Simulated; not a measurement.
# AlCo3: convergence and cost, part 3 of 4

This session on AlCo3 sets out to sweep the smearing width on a coarse mesh.

DFT r2SCAN, scalar-relativistic, plane waves, PAW.

### 5 Smearing width on a coarse mesh: Gaussian 0.2 eV

File input.yaml:

```yaml
crystal:
  lattice:
    - [3.574948, 0.0, 0.0]
    - [0.0, 3.574948, 0.0]
    - [0.0, 0.0, 3.574948]
  atoms:
    - { symbol: Al, position: [0.0, 0.0, 0.0] }
    - { symbol: Co, position: [0.5, 0.5, 0.0], spin: 1.76 }
    - { symbol: Co, position: [0.5, 0.0, 0.5], spin: 1.76 }
    - { symbol: Co, position: [0.0, 0.5, 0.5], spin: 1.76 }
basis:
  ecutwfc: 500
kpoints:
  mp_grid: { grid: [6, 6, 6] }
hamiltonian:
  xc: r2scan
scf:
  occupations: { method: gaussian, width: 0.2 }
output:
  forces: true
  stress: true
  eigenvalues: true
  populations: true
magnetization:
  spin_polarized: true
```

On the command line:

```bash
$ dft run input.yaml --threads 1 --pin off --max-ram 2560MiB --backend cpu --events-out ev --progress --plain --runs-dir out
```

Log:

```text
Warning: RAYON_NUM_THREADS=1 ignored (pool sized by the plan → 1); use --threads N
Engine: dft, x86_64-unknown-linux-gnu
Pseudopotentials: kind: paw
Pseudopotential: Al, paw, valence charge 3, recommended cutoff 500 eV (meta_gga), Al.paw
Pseudopotential: Co, paw, valence charge 17, recommended cutoff 500 eV (meta_gga), Co.paw
Functional definition: r2SCAN
  parameter k0 = 0.174
  parameter k1 = 0.065
  parameter a1 = 4.9479
  exchange = r2scan_x(k0 = k0, k1 = k1, a1 = a1)
  correlation = r2scan_c
Crystal: 4 atoms, lattice volume = 45.689 Å³
Basis set: ecut = 500 eV, 1189 PW (Γ), exchange–correlation on 108×108×108 points (64 copies of the dense FFT grid, shifted against one another)
Bands: 36, of which v1, the nominal top of the filled ones, is band 27 counted from 1 (26 counted from 0)
Symmetry: 48 space group operations
Space group: Pm-3m (ITA 221), of the structure as read, at distance tolerance 3.6e-5 Å
Magnetic group: BNS 221.92 (UNI 1594), of the structure as read, at distance tolerance 3.6e-5 Å
k-points: 20 of 216
Non-local potential: Al, projectors of the file, l = 0: 2, l = 1: 2, l = 2: 1
Non-local potential: Co, projectors of the file, l = 0: 3, l = 1: 2, l = 2: 3, l = 3: 1
PAW form: soft (Blöchl's): semilocal exchange-correlation on the pseudo side does not see the compensation charge
PAW frozen core: Al, regenerated for the run's functional (the file was generated under x = pbe(κ = 0.804, μ = 0.2195149727645171), c = pbe(β = 0.06672455060314922))
PAW frozen core: Co, regenerated for the run's functional (the file was generated under x = pbe(κ = 0.804, μ = 0.2195149727645171), c = pbe(β = 0.06672455060314922))
PAW one-centre angular grid: Al, 302 points (default); XC on 160 Gauss nodes
PAW one-centre angular grid: Co, 590 points (default); XC on 160 Gauss nodes
Initial density: superposition of atomic densities (chi_scale 0.1, normalization cell)
Starting moments: Σ|m| = 5.28 μB on 3 of 4 sites
Initial wavefunctions: pseudopotential atomic-orbital guess
Functional: x = r2scan, c = r2scan; τ floored in thin density (d = 2e-4 eV/Å³)
SCF iter   1: F=—  HF=-15933.599441 eV  |F-HF|=—  |Δ(HF+E_count)|=         —  Δρ=7.43e-2 (↑2.36e-2 ↓7.43e-2)  dr2=2.51e0  dr2_τ=2.83e-2  dr2_m=3.20e-1  M=4.923 μB ∫|m|=5.391 μB  β_m=1.00  ethr=3.10e-3  ⟨swp⟩=6.0  Hψ=5340  notcnv=0  defer=5
Mixer restart at iter 1: flushing history
preconditioner: auto → Kerker (q_TF=auto, 2.805 Å⁻¹)  [metal: Δε(μ)=0.019 eV  Ē_g=8.019 eV  σ=0.200 eV  W_gap=0.05  n_scr=18 (ndim 8)  ℏωp=30.1 eV  f_vac=0.000  D(μ)=6.63/eV (n_scr^D=92)]
spin=Collinear: Kerker preconditioning applied to the charge; magnetization (m = ρ↑ − ρ↓) channel mixes plain (no charge-response kernel on spin).
SCF iter   2: F=—  HF=-15933.149346 eV  |F-HF|=—  |Δ(HF+E_count)|=   4.50e-1  Δρ=1.76e-2 (↑1.19e-2 ↓1.76e-2)  dr2=2.30e-1  dr2_τ=1.84e-2  dr2_m=4.03e-2  M=4.883 μB ∫|m|=5.618 μB  β_m=1.00  ethr=3.10e-3  ⟨swp⟩=2.5  Hψ=2572  notcnv=0  defer=71  κ⁻¹=1.0e0(r=1)
SCF iter   3: F=—  HF=-15934.103822 eV  |F-HF|=—  |Δ(HF+E_count)|=         —  Δρ=6.32e-2 (↑2.73e-2 ↓6.32e-2)  dr2=5.88e-1  dr2_τ=9.31e-3  dr2_m=7.64e-1  M=5.832 μB ∫|m|=6.588 μB  β_m=1.00  ethr=4.27e-4  ⟨swp⟩=2.4  Hψ=2006  notcnv=0  defer=71
Mixer restart at iter 3: flushing history
SCF iter   4: F=—  HF=-15935.406781 eV  |F-HF|=—  |Δ(HF+E_count)|=    1.30e0  Δρ=9.21e-2 (↑2.89e-2 ↓9.21e-2)  dr2=3.95e0  dr2_τ=1.46e-2  dr2_m=4.83e-1  M=4.919 μB ∫|m|=5.776 μB  β_m=1.00  ethr=9.26e-5  ⟨swp⟩=2.6  Hψ=3079  notcnv=0  defer=71
SCF iter   5: F=—  HF=-15935.294088 eV  |F-HF|=—  |Δ(HF+E_count)|=   1.13e-1  Δρ=2.69e-2 (↑1.56e-2 ↓2.69e-2)  dr2=7.57e-1  dr2_τ=2.88e-2  dr2_m=1.55e-2  M=4.835 μB ∫|m|=5.660 μB  β_m=1.00  ethr=9.26e-5  ⟨swp⟩=2.9  Hψ=3488  notcnv=0  defer=63  κ⁻¹=1.0e0(r=1)
SCF iter   6: F=—  HF=-15935.423187 eV  |F-HF|=—  |Δ(HF+E_count)|=   1.29e-1  Δρ=1.13e-2 (↑7.00e-3 ↓1.13e-2)  dr2=2.07e-1  dr2_τ=5.81e-4  dr2_m=4.76e-3  M=4.719 μB ∫|m|=5.536 μB  β_m=1.00  ethr=9.26e-5  ⟨swp⟩=2.0  Hψ=2921  notcnv=0  defer=63  κ⁻¹=3.5e-2(r=2)
SCF iter   7: F=—  HF=-15936.693132 eV  |F-HF|=—  |Δ(HF+E_count)|=         —  Δρ=4.50e-2 (↑8.35e-3 ↓4.50e-2)  dr2=1.90e-1  dr2_τ=9.48e-3  dr2_m=2.22e-1  M=4.608 μB ∫|m|=5.290 μB  β_m=1.00  ethr=9.26e-5  ⟨swp⟩=1.9  Hψ=2115  notcnv=0  defer=63
Mixer restart at iter 7: flushing history
SCF iter   8: F=—  HF=-15935.729006 eV  |F-HF|=—  |Δ(HF+E_count)|=   9.64e-1  Δρ=9.65e-3 (↑3.05e-3 ↓9.65e-3)  dr2=6.13e-2  dr2_τ=2.07e-4  dr2_m=7.29e-3  M=4.575 μB ∫|m|=5.199 μB  β_m=1.00  ethr=9.26e-5  ⟨swp⟩=2.1  Hψ=2906  notcnv=0  defer=63
SCF iter   9: F=—  HF=-15935.728807 eV  |F-HF|=—  |Δ(HF+E_count)|=   1.99e-4  Δρ=3.56e-3 (↑3.07e-3 ↓3.56e-3)  dr2=1.74e-2  dr2_τ=1.76e-4  dr2_m=8.55e-4  M=4.576 μB ∫|m|=5.169 μB  β_m=1.00  ethr=9.26e-5  ⟨swp⟩=2.5  Hψ=2286  notcnv=0  defer=62  κ⁻¹=1.0e0(r=1)
SCF iter  10: F=—  HF=-15935.730355 eV  |F-HF|=—  |Δ(HF+E_count)|=   1.55e-3  Δρ=2.50e-3 (↑2.41e-3 ↓2.50e-3)  dr2=8.04e-3  dr2_τ=1.55e-4  dr2_m=3.14e-5  M=4.582 μB ∫|m|=5.153 μB  β_m=1.00  ethr=3.22e-5  ⟨swp⟩=2.0  Hψ=1799  notcnv=0  defer=67  κ⁻¹=3.3e-2(r=2)
SCF iter  11: F=—  HF=-15935.732512 eV  |F-HF|=—  |Δ(HF+E_count)|=   2.16e-3  Δρ=1.44e-3 (↑1.22e-3 ↓1.44e-3)  dr2=2.17e-3  dr2_τ=2.41e-5  dr2_m=1.22e-5  M=4.595 μB ∫|m|=5.147 μB  β_m=1.00  ethr=1.49e-5  ⟨swp⟩=2.0  Hψ=2046  notcnv=0  defer=64  κ⁻¹=1.7e-2(r=3)
SCF iter  12: F=—  HF=-15935.733293 eV  |F-HF|=—  |Δ(HF+E_count)|=   7.81e-4  Δρ=6.64e-4 (↑5.81e-4 ↓6.64e-4)  dr2=4.42e-4  dr2_τ=5.88e-6  dr2_m=5.31e-6  M=4.608 μB ∫|m|=5.150 μB  β_m=1.00  ethr=4.02e-6  ⟨swp⟩=2.3  Hψ=2583  notcnv=0  defer=67  κ⁻¹=8.0e-4(r=4)
SCF iter  13: F=—  HF=-15935.733351 eV  |F-HF|=—  |Δ(HF+E_count)|=   5.78e-5  Δρ=3.24e-4 (↑2.45e-4 ↓3.24e-4)  dr2=7.21e-5  dr2_τ=1.28e-6  dr2_m=4.54e-6  M=4.615 μB ∫|m|=5.160 μB  β_m=1.00  ethr=8.18e-7  ⟨swp⟩=2.0  Hψ=2035  notcnv=0  defer=69  κ⁻¹=2.4e-4(r=5)
SCF iter  14: F=—  HF=-15935.733440 eV  |F-HF|=—  |Δ(HF+E_count)|=   8.86e-5  Δρ=3.35e-4 (↑2.32e-4 ↓3.35e-4)  dr2=6.20e-5  dr2_τ=1.11e-6  dr2_m=1.81e-6  M=4.621 μB ∫|m|=5.165 μB  β_m=1.00  ethr=1.33e-7  ⟨swp⟩=2.0  Hψ=2538  notcnv=0  defer=72  κ⁻¹=8.4e-5(r=6)
SCF iter  15: F=—  HF=-15935.733452 eV  |F-HF|=—  |Δ(HF+E_count)|=   1.22e-5  Δρ=1.96e-4 (↑1.95e-4 ↓1.96e-4)  dr2=3.08e-5  dr2_τ=4.34e-7  dr2_m=4.41e-8  M=4.622 μB ∫|m|=5.163 μB  β_m=1.00  ethr=1.15e-7  ⟨swp⟩=2.0  Hψ=1706  notcnv=0  defer=73  κ⁻¹=1.3e-5(r=7)
SCF iter  16: F=—  HF=-15935.733450 eV  |F-HF|=—  |Δ(HF+E_count)|=   1.76e-6  Δρ=8.18e-5 (↑8.18e-5 ↓3.72e-5)  dr2=2.75e-6  dr2_τ=3.74e-8  dr2_m=4.50e-7  M=4.622 μB ∫|m|=5.162 μB  β_m=1.00  ethr=5.70e-8  ⟨swp⟩=2.1  Hψ=1912  notcnv=0  defer=73  κ⁻¹=5.0e-6(r=8)
SCF iter  17: F=—  HF=-15935.733449 eV  |F-HF|=—  |Δ(HF+E_count)|=   1.15e-6  Δρ=3.48e-5 (↑2.62e-5 ↓3.48e-5)  dr2=5.89e-7  dr2_τ=1.25e-8  dr2_m=2.50e-8  M=4.622 μB ∫|m|=5.163 μB  β_m=1.00  ethr=5.09e-9  ⟨swp⟩=2.0  Hψ=2470  notcnv=0  defer=73  κ⁻¹=4.2e-6(r=8)
SCF iter  18: F=—  HF=-15935.733450 eV  |F-HF|=—  |Δ(HF+E_count)|=   9.09e-7  Δρ=2.62e-5 (↑1.71e-5 ↓2.62e-5)  dr2=3.24e-7  dr2_τ=1.11e-8  dr2_m=1.80e-8  M=4.623 μB ∫|m|=5.164 μB  β_m=1.00  ethr=1.09e-9  ⟨swp⟩=2.0  Hψ=2005  notcnv=0  defer=73  κ⁻¹=4.4e-6(r=8)
SCF iter  19: F=—  HF=-15935.733450 eV  |F-HF|=—  |Δ(HF+E_count)|=   5.69e-7  Δρ=1.90e-5 (↑1.18e-5 ↓1.90e-5)  dr2=2.35e-7  dr2_τ=9.19e-10  dr2_m=7.51e-9  M=4.623 μB ∫|m|=5.164 μB  β_m=1.00  ethr=6.01e-10  ⟨swp⟩=2.0  Hψ=2284  notcnv=0  defer=73  κ⁻¹=4.0e-6(r=8)
SCF iter  20: F=—  HF=-15935.733451 eV  |F-HF|=—  |Δ(HF+E_count)|=   1.64e-8  Δρ=1.15e-5 (↑8.37e-6 ↓1.15e-5)  dr2=9.70e-8  dr2_τ=6.07e-10  dr2_m=1.37e-9  M=4.623 μB ∫|m|=5.164 μB  β_m=1.00  ethr=4.35e-10  ⟨swp⟩=2.0  Hψ=1727  notcnv=0  defer=73  κ⁻¹=5.2e-6(r=8)
SCF iter  21: F=-15935.733450 eV  HF=-15935.733450 eV  |F-HF|=9.28e-10  |Δ(HF+E_count)|=   3.45e-8  Δρ=3.75e-6 (↑3.31e-6 ↓3.75e-6)  dr2=9.55e-9  dr2_τ=1.44e-10  dr2_m=1.43e-10  M=4.623 μB ∫|m|=5.164 μB  ethr=1.80e-10  ⟨swp⟩=8.1  Hψ=5756  notcnv=0
SCF 1 converged in 21 iterations: F = -15935.733450 eV  dr2 = 9.55e-9
this state was not tested for a lower state beside it, because the mixer in use, unlike msr1, does not test its closes by its own steps (another_mixer; see scf.mixing.algorithm and scf.lower_state_search)
SCF converged after 21 iterations
Magnetization: 4.6233 μB (29.3116 up, 24.6884 down)
Absolute magnetization: 5.1643 μB (∫|ρ↑−ρ↓|, with the PAW one-centre terms)
Spin contamination: 0.1573 ħ² per cell (⟨S²⟩ above its minimum at these occupations)
Per-site moments (μB) at R_I (Å): [(-0.05886659429862575, 1.0427463639405803), (1.6248111653123227, 1.0427463639405803), (1.6248111653123227, 1.0427463639405803), (1.6248111653123225, 1.0427463639405803)]
Free energy (F): -15935.733450 eV
Harris-Foulkes:  -15935.733450 eV  (|F-HF|=9.28e-10)
Internal energy: -15935.680833 eV  (E = F + TS)
E sigma→0 (E₀):  -15935.707142 eV
Entropy (-TS):   -0.052618 eV (-13.154 meV/atom)
Fermi energy:    16.371892 eV
--- Per-component energies (eV) ---
  E_band       = -897.851145
  E_kinetic    = 1388.404288
  E_local      = -10037.147424  (includes V_loc(G=0)·N_el)
  E_nonlocal   = 1385.343136
  E_hartree    = 4287.680210
  E_xc         = -510.576137
  E_vxc        = -722.587069  (∫ρ·V_xc dr)
  E_paw        = -5049.498751  (= ΣΔE_a)
  E_vpaw       = -1532.937683  (= ΣTr[D̂ρ^β])
  E_aug_tail   = 0.000114  (compensation charges beyond the density's cutoff)
  E_vtau       = 45.701872  (kinetic-family band-sum trace: ∫τ·v_τ [+ j·A + Jᵃ·Aᵃ] dr)
  E_ewald      = -7398.940542
  E_core_change = -0.945727  (= ΣΔE_core)
  E_smearing   = -0.052618  (= −TS)
  E_closure    = 0.000000  (closes the sum)
  Σ components = -15935.733450   (vs F -15935.733450, Δ=0.00e0)
--- Forces (eV/Å), atoms counted from 1 ---
  atom   1  Al    -0.00000000    -0.00000000     0.00000000
  atom   2  Co     0.00000000     0.00000000     0.00000000
  atom   3  Co    -0.00000000    -0.00000000     0.00000000
  atom   4  Co     0.00000000     0.00000000     0.00000000
  max |Σ_I F_I| component: 1.31e-28 eV/Å
--- Stress (GPa, compression-positive) ---
        2.018818       0.000000       0.000000
        0.000000       2.018818       0.000000
        0.000000      -0.000000       2.018818
  P = ⅓ Tr σ = 2.0188 GPa (20.188 kbar)
--- Band table (eV; the first three rows and the last of 40) ---
  k-point 0 ↑: bands = ["-83.7403", "-83.6975", "-83.6975", "-45.8425", "-45.8425", "-45.8425", "-45.3832", "-45.3832", "-45.3832", "-45.3736", "-45.3736", "-45.3736", "5.4797", "10.0971", "11.2194", "11.2194", "11.8900", "11.8900", "11.8900", "13.8152", "13.8152", "14.1147", "14.1147", "14.1147", "14.6297", "15.4458", "15.4458", "15.4458", "16.6498", "16.6498", "16.6498", "22.5868", "22.5868", "23.2177", "28.4152", "28.4152"]
  k-point 1 ↑: bands = ["-83.7378", "-83.7000", "-83.6974", "-45.8402", "-45.8402", "-45.8385", "-45.3885", "-45.3839", "-45.3839", "-45.3752", "-45.3752", "-45.3741", "5.8324", "10.2325", "11.0784", "11.4309", "11.9637", "11.9637", "11.9701", "13.6685", "13.8126", "13.9171", "13.9171", "14.0242", "14.5025", "14.9030", "14.9030", "15.2858", "15.4461", "17.6403", "17.6403", "22.5603", "23.0617", "24.7992", "26.8358", "26.8358"]
  k-point 2 ↑: bands = ["-83.7312", "-83.7065", "-83.6974", "-45.8354", "-45.8354", "-45.8302", "-45.3994", "-45.3862", "-45.3862", "-45.3777", "-45.3777", "-45.3751", "6.8475", "10.0366", "10.8205", "11.9597", "12.1533", "12.1533", "12.1563", "13.3106", "13.4863", "13.4863", "13.6794", "13.7594", "13.8172", "14.1929", "14.4141", "14.4141", "15.4468", "19.4138", "19.4138", "22.4941", "23.4915", "24.0853", "24.0853", "25.5865"]
  k-point 19 ↓: bands = ["-81.0735", "-81.0735", "-81.0735", "-43.0858", "-43.0785", "-43.0785", "-43.0785", "-42.8982", "-42.8982", "-42.8982", "-42.8185", "-42.8185", "10.0281", "12.0600", "12.0600", "12.0600", "13.4475", "13.4475", "13.4475", "15.1275", "15.1275", "15.1275", "15.1904", "15.6968", "15.6968", "16.8278", "16.8278", "16.8278", "17.6266", "17.6266", "17.6266", "20.2890", "21.1612", "21.1612", "21.1612", "34.6464"]
--- Löwdin populations: 4 sites ---
  site symbol       q [e]    m [muB]
     0     Al      3.7391    -0.1319
     1     Co     16.5502     1.6232
     2     Co     16.5502     1.6232
     3     Co     16.5502     1.6232
  spilling = 0.011299 (of n_electrons = 54.000000)
```

Wall time 46 s (1 thread of Intel Xeon at 2.50GHz (Skylake/Cascade Lake), shared host); peak memory 0.49 GiB.

This run gives -3983.9268 eV/atom at zero smearing, pressure 2.02 GPa and no gap on the mesh. Site moments in spheres: Al -0.06, Co +1.62 (×3) μB; cell moment 4.62 μB. The log warns that the state wasn't tested for a lower one.

(Continued in part 4 of 4.)
